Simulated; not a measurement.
# Cu3Sn: symmetry broken, then relaxed, part 2 of 2

The task, for Cu3Sn: relax the cell and break the symmetry and see whether a relaxation comes back.

DFT PBE, scalar-relativistic, plane waves, PAW. Earlier steps stand in the parts before.

### Step 11. Single point of the disturbed structure

The input, input.yaml:

```yaml
crystal:
  lattice:
    - [-0.4158909998, 2.4704731461, 2.7179287972]
    - [3.2194349409, -0.6236175498, 2.9256553471]
    - [3.2987916363, 2.7575563914, -0.7029742452]
  atoms:
    - { symbol: Cu, position: [0.507975376, 0.4997119156, 0.4838869408] }
    - { symbol: Cu, position: [0.7468538512, 0.7581098071, 0.7616361296] }
    - { symbol: Cu, position: [0.2496803982, 0.2642457582, 0.2355454401] }
    - { symbol: Sn, position: [-0.0045096254, -0.0220674809, 0.0189314895] }
basis:
  ecutwfc: 420
kpoints:
  mp_grid: { grid: [10, 10, 10] }
hamiltonian:
  xc: pbe
scf:
  occupations: { method: gaussian, width: 0.15 }
output:
  forces: true
  stress: true
  eigenvalues: true
```

Run with:

```bash
$ dft run input.yaml --threads 2 --pin off --max-ram 5120MiB --backend cpu --events-out ev --progress --plain --runs-dir out
```

Log, shortened:

```text
Warning: RAYON_NUM_THREADS=2 ignored (pool sized by the plan → 2); use --threads N
[...]
Pseudopotentials: kind: paw
Pseudopotential: Cu, paw, valence charge 19, recommended cutoff 420 eV (normal), Cu.paw
Pseudopotential: Sn, paw, valence charge 14, recommended cutoff 420 eV (normal), Sn.paw
Functional definition: PBE
[...]
Crystal: 4 atoms, lattice volume = 62.327 Å³
Basis set: ecut = 420 eV, 1221 PW (Γ), exchange–correlation on 50×60×60 points (8 copies of the dense FFT grid, shifted against one another)
Bands: 43, of which v1, the nominal top of the filled ones, is band 36 counted from 1 (35 counted from 0)
Symmetry: 1 space group operations
Space group: P1 (ITA 1), of the structure as read, at distance tolerance 4.0e-5 Å
k-points: 504 of 1000 (time reversal used)
[...]
SCF iter   1: F=—  HF=-25897.587010 eV  |F-HF|=—  |Δ(HF+E_count)|=         —  Δρ=2.72e-3  dr2=2.48e-3  ethr=1.77e-3  ⟨swp⟩=6.3  Hψ=81533  notcnv=0  defer=40
[...]
SCF iter   8: F=-25897.586144 eV  HF=-25897.586144 eV  |F-HF|=8.64e-9  |Δ(HF+E_count)|=   3.51e-8  Δρ=5.17e-6  dr2=1.87e-8  ethr=1.41e-10  ⟨swp⟩=7.6  Hψ=89146  notcnv=0
[...]
SCF converged after 8 iterations
Free energy (F): -25897.586144 eV
[...]
E sigma→0 (E₀):  -25897.577423 eV
Entropy (-TS):   -0.017442 eV (-4.361 meV/atom)
Fermi energy:    14.375487 eV
[...]
--- Forces (eV/Å), atoms counted from 1 ---
  atom   1  Cu     0.46427963     0.48625340     0.40381428
  atom   2  Cu    -2.49288482    -1.73795881    -1.57121813
  atom   3  Cu     0.73403579     0.24334020     0.37536801
  atom   4  Sn     1.29455994     1.00836475     0.79202575
[...]
--- Stress (GPa, compression-positive) ---
       17.369234      18.949392      19.189961
       18.949392       6.428747      17.020871
       19.189961      17.020871       9.457371
  P = ⅓ Tr σ = 11.0851 GPa (110.851 kbar)
--- Band table (eV; the first three rows and the last of 504) ---
[...]
```

Wall time 30 s (2 threads of Intel Xeon 6975P-C (Granite Rapids), shared host); peak memory 1.1 GiB.

### Step 12. Relaxation of the disturbed structure

Changes to input.yaml since step 11:

```diff
@@ -22 +22,6 @@
   eigenvalues: true
+relax:
+  adjacent_minimum: "off"
+  f_tol: 0.01
+  max_steps: 80
+  cell: { stress_tol: 0.1 }
```

Run with:

```bash
$ dft run input.yaml --threads 2 --pin off --max-ram 5120MiB --backend cpu --events-out ev --progress --plain --runs-dir out
```

Log:

```text
Warning: RAYON_NUM_THREADS=2 ignored (pool sized by the plan → 2); use --threads N
[... 9 set-up lines as earlier in the session ...]
Crystal: 4 atoms, lattice volume = 62.327 Å³
Basis set: ecut = 420 eV, 1221 PW (Γ), exchange–correlation on 50×60×60 points (8 copies of the dense FFT grid, shifted against one another)
Bands: 43, of which v1, the nominal top of the filled ones, is band 36 counted from 1 (35 counted from 0)
[... 2 set-up lines as earlier in the session ...]
k-points: 504 of 1000 (time reversal used)
[... 8 set-up lines as earlier in the session ...]
SCF iter   1: F=—  HF=-25897.587010 eV  |F-HF|=—  |Δ(HF+E_count)|=         —  Δρ=2.72e-3  dr2=2.48e-3  ethr=1.77e-3  ⟨swp⟩=6.3  Hψ=81533  notcnv=0  defer=40
preconditioner: auto → Kerker (q_TF=auto, 2.788 Å⁻¹)  [metal: Δε(μ)=0.003 eV  Ē_g=12.600 eV  σ=0.150 eV  W_gap=0.01  n_scr=20 (ndim 8)  ℏωp=32.2 eV  f_vac=0.000  D(μ)=1.55/eV (n_scr^D=12)]
SCF iter   2: F=—  HF=-25897.586392 eV  |F-HF|=—  |Δ(HF+E_count)|=   6.18e-4  Δρ=1.35e-3  dr2=7.39e-4  ethr=3.49e-6  ⟨swp⟩=2.0  Hψ=37588  notcnv=0  defer=41
SCF iter   3: F=—  HF=-25897.586231 eV  |F-HF|=—  |Δ(HF+E_count)|=   1.61e-4  Δρ=8.26e-4  dr2=3.53e-4  ethr=1.04e-6  ⟨swp⟩=2.0  Hψ=28808  notcnv=0  defer=41
SCF iter   4: F=—  HF=-25897.586157 eV  |F-HF|=—  |Δ(HF+E_count)|=   7.43e-5  Δρ=1.91e-4  dr2=3.02e-5  ethr=4.97e-7  ⟨swp⟩=2.0  Hψ=27791  notcnv=0  defer=41
SCF iter   5: F=—  HF=-25897.586145 eV  |F-HF|=—  |Δ(HF+E_count)|=   1.17e-5  Δρ=7.73e-5  dr2=3.34e-6  ethr=4.25e-8  ⟨swp⟩=2.0  Hψ=29742  notcnv=0  defer=41
SCF iter   6: F=—  HF=-25897.586145 eV  |F-HF|=—  |Δ(HF+E_count)|=   4.34e-7  Δρ=5.25e-5  dr2=1.16e-6  ethr=4.70e-9  ⟨swp⟩=2.0  Hψ=30232  notcnv=0  defer=41
SCF iter   7: F=—  HF=-25897.586144 eV  |F-HF|=—  |Δ(HF+E_count)|=   2.30e-7  Δρ=2.47e-5  dr2=2.55e-7  ethr=1.64e-9  ⟨swp⟩=2.0  Hψ=29216  notcnv=0  defer=41
SCF iter   8: F=-25897.586144 eV  HF=-25897.586144 eV  |F-HF|=8.64e-9  |Δ(HF+E_count)|=   3.52e-8  Δρ=5.17e-6  dr2=1.87e-8  ethr=1.41e-10  ⟨swp⟩=7.6  Hψ=89174  notcnv=0
SCF 1 converged in 8 iterations: F = -25897.586144 eV  dr2 = 1.87e-8
relax step   1: F+E_penalty+E_count = -25897.58614429 eV  Δ(F+E_penalty+E_count) = +0.000e0 eV  max|allowed force component| = 2.493e0 eV/Å  Δτ_max = 0.0000 Å  P = +11.085 GPa  Ω = 62.327 Å³  (8 SCF iters, dr2 threshold 1.00e-7 eV, accepted)
Crystal: 4 atoms, lattice volume = 61.693 Å³
Basis set: ecut = 420 eV, 1215 PW (Γ), exchange–correlation on 50×60×60 points (8 copies of the dense FFT grid, shifted against one another)
Initial density: handed on by an earlier stage of this run
Initial wavefunctions: those handed on with the density
iter 1 solved again at ethr=5.11e-5 eV; its pass at ethr=3.10e-3 eV (dr2=3.62e-2 eV) is discarded
SCF iter   1: F=—  HF=-25898.642675 eV  |F-HF|=—  |Δ(HF+E_count)|=         —  Δρ=1.02e-2  dr2=3.64e-2  ethr=5.11e-5  ⟨swp⟩=1.2  Hψ=118538  notcnv=0
preconditioner: auto → Kerker (q_TF=auto, 2.793 Å⁻¹)  [metal: Δε(μ)=0.005 eV  Ē_g=12.552 eV  σ=0.150 eV  W_gap=0.02  n_scr=20 (ndim 8)  ℏωp=32.4 eV  f_vac=0.000  D(μ)=1.39/eV (n_scr^D=8)]
SCF iter   2: F=—  HF=-25898.634348 eV  |F-HF|=—  |Δ(HF+E_count)|=   8.33e-3  Δρ=5.58e-3  dr2=1.28e-2  ethr=5.11e-5  ⟨swp⟩=2.0  Hψ=39147  notcnv=0
SCF iter   3: F=—  HF=-25898.631438 eV  |F-HF|=—  |Δ(HF+E_count)|=   2.91e-3  Δρ=2.76e-3  dr2=3.57e-3  ethr=1.80e-5  ⟨swp⟩=2.0  Hψ=37268  notcnv=0
SCF iter   4: F=—  HF=-25898.630510 eV  |F-HF|=—  |Δ(HF+E_count)|=   9.28e-4  Δρ=6.41e-4  dr2=2.50e-4  ethr=5.03e-6  ⟨swp⟩=2.0  Hψ=29863  notcnv=0
SCF iter   5: F=—  HF=-25898.630457 eV  |F-HF|=—  |Δ(HF+E_count)|=   5.28e-5  Δρ=1.46e-4  dr2=1.34e-5  ethr=3.53e-7  ⟨swp⟩=2.1  Hψ=32337  notcnv=0
SCF iter   6: F=—  HF=-25898.630455 eV  |F-HF|=—  |Δ(HF+E_count)|=   1.88e-6  Δρ=6.12e-5  dr2=1.93e-6  ethr=1.89e-8  ⟨swp⟩=2.0  Hψ=34900  notcnv=0
SCF iter   7: F=—  HF=-25898.630455 eV  |F-HF|=—  |Δ(HF+E_count)|=   7.94e-8  Δρ=4.40e-5  dr2=8.25e-7  ethr=5.63e-10  ⟨swp⟩=7.0  Hψ=114670  notcnv=0
SCF iter   8: F=-25898.630455 eV  HF=-25898.630455 eV  |F-HF|=1.91e-7  |Δ(HF+E_count)|=   1.76e-7  Δρ=1.71e-5  dr2=1.40e-7  ethr=5.63e-10  ⟨swp⟩=6.0  Hψ=95432  notcnv=0
SCF 2 converged in 8 iterations: F = -25898.630455 eV  dr2 = 1.40e-7
relax step   2: F+E_penalty+E_count = -25898.63045500 eV  Δ(F+E_penalty+E_count) = -1.044e0 eV  max|allowed force component| = 8.206e-1 eV/Å  Δτ_max = 0.0793 Å  P = +3.184 GPa  Ω = 61.693 Å³  energy of the carried Pulay correction = +4.176e-4 eV  (8 SCF iters, dr2 threshold 4.00e-7 eV, accepted)
Crystal: 4 atoms, lattice volume = 59.721 Å³
Basis set: ecut = 420 eV, 1165 PW (Γ), exchange–correlation on 50×60×60 points (8 copies of the dense FFT grid, shifted against one another)
iter 1 solved again at ethr=8.44e-5 eV; its pass at ethr=3.10e-3 eV (dr2=6.00e-2 eV) is discarded
SCF iter   1: F=—  HF=-25899.116831 eV  |F-HF|=—  |Δ(HF+E_count)|=         —  Δρ=1.23e-2  dr2=5.97e-2  ethr=8.44e-5  ⟨swp⟩=2.0  Hψ=123776  notcnv=0
preconditioner: auto → Kerker (q_TF=auto, 2.808 Å⁻¹)  [metal: Δε(μ)=0.015 eV  Ē_g=12.727 eV  σ=0.150 eV  W_gap=0.05  n_scr=18 (ndim 8)  ℏωp=32.9 eV  f_vac=0.000  D(μ)=1.24/eV (n_scr^D=8)]
SCF iter   2: F=—  HF=-25899.105580 eV  |F-HF|=—  |Δ(HF+E_count)|=   1.13e-2  Δρ=4.65e-3  dr2=9.65e-3  ethr=8.41e-5  ⟨swp⟩=2.7  Hψ=38583  notcnv=0
SCF iter   3: F=—  HF=-25899.103167 eV  |F-HF|=—  |Δ(HF+E_count)|=   2.41e-3  Δρ=2.50e-3  dr2=3.57e-3  ethr=1.36e-5  ⟨swp⟩=2.2  Hψ=30673  notcnv=0
SCF iter   4: F=—  HF=-25899.102662 eV  |F-HF|=—  |Δ(HF+E_count)|=   5.05e-4  Δρ=6.78e-4  dr2=1.98e-4  ethr=5.03e-6  ⟨swp⟩=2.2  Hψ=31411  notcnv=0
SCF iter   5: F=—  HF=-25899.102681 eV  |F-HF|=—  |Δ(HF+E_count)|=   1.93e-5  Δρ=1.83e-4  dr2=1.48e-5  ethr=2.79e-7  ⟨swp⟩=2.0  Hψ=33813  notcnv=0
SCF iter   6: F=—  HF=-25899.102681 eV  |F-HF|=—  |Δ(HF+E_count)|=   2.65e-7  Δρ=1.07e-4  dr2=4.65e-6  ethr=2.09e-8  ⟨swp⟩=2.0  Hψ=38051  notcnv=0
SCF iter   7: F=—  HF=-25899.102680 eV  |F-HF|=—  |Δ(HF+E_count)|=   5.67e-7  Δρ=3.48e-5  dr2=6.15e-7  ethr=6.54e-9  ⟨swp⟩=2.1  Hψ=30971  notcnv=0
SCF iter   8: F=-25899.102680 eV  HF=-25899.102680 eV  |F-HF|=4.12e-8  |Δ(HF+E_count)|=   1.09e-7  Δρ=7.61e-6  dr2=5.17e-8  ethr=5.63e-10  ⟨swp⟩=6.9  Hψ=107051  notcnv=0
SCF 3 converged in 8 iterations: F = -25899.102680 eV  dr2 = 5.17e-8
relax step   3: F+E_penalty+E_count = -25899.10268017 eV  Δ(F+E_penalty+E_count) = -4.722e-1 eV  max|allowed force component| = 3.458e-1 eV/Å  Δτ_max = 0.0419 Å  P = +1.939 GPa  Ω = 59.721 Å³  energy of the carried Pulay correction = +1.744e-3 eV  (8 SCF iters, dr2 threshold 4.00e-7 eV, accepted)
[... from here on, the SCF cycles and remarks between the steps are left out ...]
relax step   4: F+E_penalty+E_count = -25899.36028945 eV  Δ(F+E_penalty+E_count) = -2.576e-1 eV  max|allowed force component| = 1.115e-1 eV/Å  Δτ_max = 0.0423 Å  P = +2.151 GPa  Ω = 58.275 Å³  energy of the carried Pulay correction = +2.744e-3 eV  (8 SCF iters, dr2 threshold 4.00e-7 eV, accepted)
relax step   5: F+E_penalty+E_count = -25899.48235552 eV  Δ(F+E_penalty+E_count) = -1.221e-1 eV  max|allowed force component| = 3.046e-2 eV/Å  Δτ_max = 0.0546 Å  P = +0.235 GPa  Ω = 58.174 Å³  energy of the carried Pulay correction = +2.815e-3 eV  (7 SCF iters, dr2 threshold 4.00e-7 eV, accepted)
relax step   6: F+E_penalty+E_count = -25899.50108421 eV  Δ(F+E_penalty+E_count) = -1.873e-2 eV  max|allowed force component| = 5.500e-3 eV/Å  Δτ_max = 0.0123 Å  P = -0.618 GPa  Ω = 58.187 Å³  energy of the carried Pulay correction = +2.806e-3 eV  (6 SCF iters, dr2 threshold 4.00e-7 eV, accepted)
relax step   7: F+E_penalty+E_count = -25899.50284768 eV  Δ(F+E_penalty+E_count) = -1.763e-3 eV  max|allowed force component| = 3.689e-3 eV/Å  Δτ_max = 0.0052 Å  P = +0.597 GPa  Ω = 57.578 Å³  energy of the carried Pulay correction = +3.235e-3 eV  (7 SCF iters, dr2 threshold 4.00e-7 eV, accepted)
relax step   8: F+E_penalty+E_count = -25899.50401744 eV  Δ(F+E_penalty+E_count) = -1.170e-3 eV  max|allowed force component| = 2.758e-3 eV/Å  Δτ_max = 0.0051 Å  P = +0.069 GPa  Ω = 57.829 Å³  energy of the carried Pulay correction = +3.057e-3 eV  (6 SCF iters, dr2 threshold 4.00e-7 eV, accepted)
relax step   9: F+E_penalty+E_count = -25899.50411029 eV  Δ(F+E_penalty+E_count) = -9.285e-5 eV  max|allowed force component| = 1.027e-3 eV/Å  Δτ_max = 0.0021 Å  P = +0.010 GPa  Ω = 57.868 Å³  energy of the carried Pulay correction = +3.030e-3 eV  (6 SCF iters, dr2 threshold 1.53e-7 eV, accepted)
relax step  10: F+E_penalty+E_count = -25899.53454323 eV  Δ(F+E_penalty+E_count) = -3.043e-2 eV  max|allowed force component| = 3.515e-3 eV/Å  Δτ_max = 0.0000 Å  P = +1.003 GPa  Ω = 57.868 Å³  stress off target by 2.82e0 GPa  SCF on the basis re-selected at this cell (its energy is not comparable with the rows above)  (9 SCF iters)
relax step  11: F+E_penalty+E_count = -25899.54492577 eV  Δ(F+E_penalty+E_count) = -1.038e-2 eV  max|allowed force component| = 1.778e-3 eV/Å  Δτ_max = 0.0108 Å  P = +0.237 GPa  Ω = 58.200 Å³  energy of the carried Pulay correction = -2.452e-4 eV  (6 SCF iters, dr2 threshold 4.00e-7 eV, accepted)
relax step  12: F+E_penalty+E_count = -25899.54625558 eV  Δ(F+E_penalty+E_count) = -1.330e-3 eV  max|allowed force component| = 2.636e-4 eV/Å  Δτ_max = 0.0043 Å  P = -0.061 GPa  Ω = 58.335 Å³  energy of the carried Pulay correction = -3.472e-4 eV  (6 SCF iters, dr2 threshold 4.00e-7 eV, accepted)
relax step  13: F+E_penalty+E_count = -25899.54697614 eV  Δ(F+E_penalty+E_count) = -7.206e-4 eV  max|allowed force component| = 5.844e-4 eV/Å  Δτ_max = 0.0002 Å  P = -0.040 GPa  Ω = 58.288 Å³  energy of the carried Pulay correction = -3.361e-4 eV  (6 SCF iters, dr2 threshold 7.39e-8 eV, accepted)
iter 1 solved again at ethr=1.99e-8 eV; its pass at ethr=3.10e-3 eV (dr2=1.41e-5 eV) is discarded
SCF iter   1: F=—  HF=-25899.546518 eV  |F-HF|=—  |Δ(HF+E_count)|=         —  Δρ=6.04e-4  dr2=4.78e-6  ethr=1.99e-8  ⟨swp⟩=3.9  Hψ=145201  notcnv=0
preconditioner: auto → Kerker (q_TF=auto, 2.819 Å⁻¹)  [metal: Δε(μ)=0.009 eV  Ē_g=12.985 eV  σ=0.150 eV  W_gap=0.03  n_scr=22 (ndim 8)  ℏωp=33.3 eV  f_vac=0.000  D(μ)=1.18/eV (n_scr^D=10)]
SCF iter   2: F=—  HF=-25899.547025 eV  |F-HF|=—  |Δ(HF+E_count)|=   5.07e-4  Δρ=3.09e-4  dr2=1.41e-6  ethr=6.74e-9  ⟨swp⟩=1.0  Hψ=21672  notcnv=0
SCF iter   3: F=—  HF=-25899.547201 eV  |F-HF|=—  |Δ(HF+E_count)|=   1.76e-4  Δρ=1.75e-5  dr2=7.89e-8  ethr=1.99e-9  ⟨swp⟩=2.2  Hψ=29073  notcnv=0
SCF iter   4: F=—  HF=-25899.547201 eV  |F-HF|=—  |Δ(HF+E_count)|=   4.44e-8  Δρ=2.55e-6  dr2=3.59e-9  ethr=1.11e-10  ⟨swp⟩=2.0  Hψ=38522  notcnv=0
SCF iter   5: F=—  HF=-25899.547201 eV  |F-HF|=—  |Δ(HF+E_count)|=   2.85e-9  Δρ=1.54e-6  dr2=1.03e-9  ethr=5.05e-12  ⟨swp⟩=2.0  Hψ=30361  notcnv=0
SCF iter   6: F=—  HF=-25899.547201 eV  |F-HF|=—  |Δ(HF+E_count)|=   1.59e-9  Δρ=5.15e-7  dr2=1.82e-10  ethr=1.45e-12  ⟨swp⟩=2.3  Hψ=30794  notcnv=0
SCF iter   7: F=-25899.547201 eV  HF=-25899.547201 eV  |F-HF|=4.73e-11  |Δ(HF+E_count)|=  1.46e-11  Δρ=3.12e-7  dr2=4.25e-11  ethr=1.00e-12  ⟨swp⟩=4.0  Hψ=69368  notcnv=0
SCF 14 converged in 7 iterations: F = -25899.547201 eV  dr2 = 4.25e-11
relax step  14: F+E_penalty+E_count = -25899.54720134 eV  Δ(F+E_penalty+E_count) = -2.252e-4 eV  max|allowed force component| = 6.754e-4 eV/Å  Δτ_max = 0.0000 Å  P = -0.045 GPa  Ω = 58.288 Å³  stress off target by 9.23e-2 GPa  SCF on the basis re-selected at this cell (its energy is not comparable with the rows above)  (7 SCF iters)
basis re-selected at this cell: Δ(F+E_penalty+E_count) = -2.252e-4 eV, ΔP = -0.004 GPa vs the last step (what re-selecting the basis moved, of the pressure what is left beyond the Pulay correction that the steps carried, after the strain that the cell walked since its last selection, with what the two solves' SCF thresholds leave and, on support functions, any second-order correction that the steps lacked; it is no measure of the basis error at this ecutwfc). This SCF's stress stands 9.23e-2 GPa from its target on what of the cell is left free (relax.cell.stress_tol is 1.00e-1 GPa) and its largest allowed force component is 6.75e-4 eV/Å (relax.f_tol is 1.00e-2 eV/Å): within both
SCF converged after 7 iterations
Free energy (F): -25899.547201 eV
Harris-Foulkes:  -25899.547201 eV  (|F-HF|=4.73e-11)
Internal energy: -25899.533929 eV  (E = F + TS)
E sigma→0 (E₀):  -25899.540565 eV
Entropy (-TS):   -0.013272 eV (-3.318 meV/atom)
Fermi energy:    15.775363 eV
--- Per-component energies (eV) ---
  E_band       = -1173.754855
  E_kinetic    = 1087.693159
  E_local      = -13841.268153  (includes V_loc(G=0)·N_el)
  E_nonlocal   = 1147.083363
  E_hartree    = 6302.955672
  E_xc         = -649.517478
  E_vxc        = -440.910752  (∫ρ·V_xc dr)
  E_paw        = -9137.014466  (= ΣΔE_a)
  E_vpaw       = -1732.265258  (= ΣTr[D̂ρ^β])
  E_aug_tail   = 0.000937  (compensation charges beyond the density's cutoff)
  E_ewald      = -10809.466963
  E_smearing   = -0.013272  (= −TS)
  E_closure    = -0.000000  (closes the sum)
  Σ components = -25899.547201   (vs F -25899.547201, Δ=0.00e0)
--- Forces (eV/Å), atoms counted from 1 ---
  atom   1  Cu     0.00017655     0.00005458    -0.00000885
  atom   2  Cu     0.00041943    -0.00022567     0.00002780
  atom   3  Cu    -0.00067537     0.00022247     0.00000912
  atom   4  Sn     0.00007939    -0.00005138    -0.00002806
  max |Σ_I F_I| component: 2.61e-9 eV/Å
--- Stress (GPa, compression-positive) ---
       -0.089423       0.008676       0.011173
        0.008676      -0.028623      -0.002705
        0.011173      -0.002705      -0.015810
  P = ⅓ Tr σ = -0.0446 GPa (-0.446 kbar)
--- Band table (eV; the first three rows and the last of 504) ---
  k-point 0: bands = ["-97.2145", "-97.2114", "-97.1605", "-54.6358", "-54.6306", "-54.5804", "-54.5803", "-54.5735", "-54.5734", "-54.5562", "-54.5562", "-54.4759", "-5.8516", "-5.8287", "-5.8287", "-5.8262", "-5.8234", "4.5081", "11.2529", "11.3246", "11.5953", "11.5955", "11.7237", "12.2084", "12.2885", "12.2887", "12.8002", "12.9019", "13.0598", "13.1438", "13.1438", "13.2553", "13.5759", "14.6630", "17.7772", "17.7786", "17.8012", "19.3369", "19.3380", "19.9488", "20.3475", "20.9648", "20.9881"]
  k-point 1: bands = ["-97.2144", "-97.2115", "-97.1605", "-54.6356", "-54.6308", "-54.5802", "-54.5801", "-54.5733", "-54.5728", "-54.5570", "-54.5566", "-54.4760", "-5.8486", "-5.8299", "-5.8283", "-5.8244", "-5.8240", "4.6323", "11.1518", "11.4458", "11.4942", "11.5498", "11.7955", "12.1796", "12.2857", "12.2933", "12.7975", "12.9054", "12.9682", "13.0612", "13.1201", "13.2303", "13.5405", "14.7711", "16.4783", "17.7135", "18.1352", "18.7186", "19.6900", "20.0980", "21.0251", "21.2652", "22.4997"]
  k-point 2: bands = ["-97.2142", "-97.2117", "-97.1605", "-54.6351", "-54.6314", "-54.5795", "-54.5794", "-54.5727", "-54.5714", "-54.5592", "-54.5577", "-54.4760", "-5.8424", "-5.8333", "-5.8276", "-5.8255", "-5.8183", "4.9995", "10.9274", "11.2384", "11.5092", "11.6199", "11.8970", "12.0719", "12.2918", "12.3121", "12.6187", "12.7737", "12.9589", "13.0492", "13.0594", "13.1727", "13.4582", "14.8596", "15.1915", "17.0497", "17.7074", "19.2469", "20.4415", "20.5221", "21.8090", "22.6501", "22.8021"]
  k-point 503: bands = ["-97.2129", "-97.2129", "-97.1605", "-54.6342", "-54.6324", "-54.5782", "-54.5718", "-54.5700", "-54.5699", "-54.5682", "-54.5620", "-54.4762", "-5.8421", "-5.8342", "-5.8298", "-5.8252", "-5.7942", "6.7902", "8.6378", "10.9847", "11.5442", "11.8017", "11.9580", "12.0779", "12.3650", "12.4542", "12.5072", "12.5566", "12.8497", "12.8821", "12.8847", "12.9165", "13.3428", "13.4695", "15.1558", "15.6180", "18.6288", "19.8673", "20.0249", "21.2380", "24.2348", "24.9397", "24.9936"]
--- Relaxed structure (12 steps of the walk, 12 accepted, 2 SCFs on fresh bases) ---
  F+E_penalty+E_count = -25899.54720134 eV   max|allowed force component| = 6.754e-4 eV/Å   (the final SCF, on the basis selected at the relaxed cell)
  cell:  # Å, volume = 58.2876 Å³
    - [-0.06466371784997788, 2.752550756124183, 2.7518750350938515]
    - [3.8092112628339057, 0.03782060377136304, 2.8025385442379473]
    - [3.818380188791872, 2.790491730742697, 0.05029550154801665]
  atoms:
    - { symbol: Cu, position: [0.5000071774958155, 0.49999473529709176, 0.4999895328537154] }
    - { symbol: Cu, position: [0.7499747917193926, 0.7499832157570105, 0.7499953912711359] }
    - { symbol: Cu, position: [0.250018651278319, 0.2500198482921987, 0.2500127219143379] }
    - { symbol: Sn, position: [-6.204935274634777e-7, 2.2006536988995815e-6, 2.353960810190344e-6] }
```

It took 10 min on 2 threads of Intel Xeon 6975P-C (Granite Rapids), shared host; peak memory 1.2 GiB.

The steps of the relaxation:

| step | E - E(step 1) (eV/cell) | largest force component (eV/Å) | pressure (GPa) | volume (Å³) |
| --- | --- | --- | --- | --- |
| 1 | 0.0000 | 2.4929 | 11.09 | 62.33 |
| 2 | -1.0443 | 0.8206 | 3.18 | 61.69 |
| 3 | -1.5165 | 0.3458 | 1.94 | 59.72 |
| 4 | -1.7741 | 0.1115 | 2.15 | 58.28 |
| 5 | -1.8962 | 0.0305 | 0.24 | 58.17 |
| 6 | -1.9149 | 0.0055 | -0.62 | 58.19 |
| 7 | -1.9167 | 0.0037 | 0.60 | 57.58 |
| 8 | -1.9179 | 0.0028 | 0.07 | 57.83 |
| 9 | -1.9180 | 0.0010 | 0.01 | 57.87 |
| 10 | -1.9484 | 0.0035 | 1.00 | 57.87 |
| 11 | -1.9588 | 0.0018 | 0.24 | 58.20 |
| 12 | -1.9601 | 0.0003 | -0.06 | 58.33 |
| 13 | -1.9608 | 0.0006 | -0.04 | 58.29 |
| 14 | -1.9611 | 0.0007 | -0.04 | 58.29 |

Step 1 is the start. Steps 10, 14 each repeat the geometry before them on a plane-wave basis chosen anew, so the energy can jump there without any move.

|  | before | after | change |
| --- | --- | --- | --- |
| a (Å) | 3.696 | 3.893 | +5.3 % |
| b (Å) | 4.395 | 4.729 | +7.6 % |
| c (Å) | 4.357 | 4.730 | +8.6 % |
| α (°) | 69.06 | 48.60 | -29.6 % |
| β (°) | 77.34 | 65.71 | -15.0 % |
| γ (°) | 71.81 | 65.72 | -8.5 % |
| volume (Å³/atom) | 15.58 | 14.57 | -6.5 % |
| shortest distance (Å) | 2.194 | 2.736 | +24.7 % |
| space group (0.01 Å) | P1 | I4/mmm | changed |

### Step 13. Outcome

This closing draws on all 2 parts. Changes of volume or cell count from the first structure of part 1.

| quantity | value |
| --- | --- |
| relaxed cell (conventional) | a = 6.166 Å, b = 6.166 Å, c = 6.166 Å, α = 90.00°, β = 90.00°, γ = 90.00° |
| space group (0.01 Å) | Fm-3m (No. 225) |
| volume | 14.65 Å³/atom |
| formation energy (elements from runs with the same settings, not shown) | +0.07 eV/atom |
| cost of the disturbance (symmetry broken, then relaxed, step 10) | 469.1 meV/atom |
| end of the relaxation, from the reference (symmetry broken, then relaxed, step 10) | -21.1 meV/atom |
| final space group (symmetry broken, then relaxed, step 10) | I4/mmm (tolerance 0.05 Å; reference Fm-3m) |
| volume change (symmetry broken, then relaxed, step 10) | -0.55 % |
| step 4, run with kspacing 0.3 (against step 3) | refused |

**Reading.** Symmetry broken, then relaxed, step 7: this part did not finish, so it gives no result. Symmetry broken, then relaxed, step 10: it ends 21.1 meV/atom below the reference in I4/mmm: the more symmetric structure was not the lowest nearby.
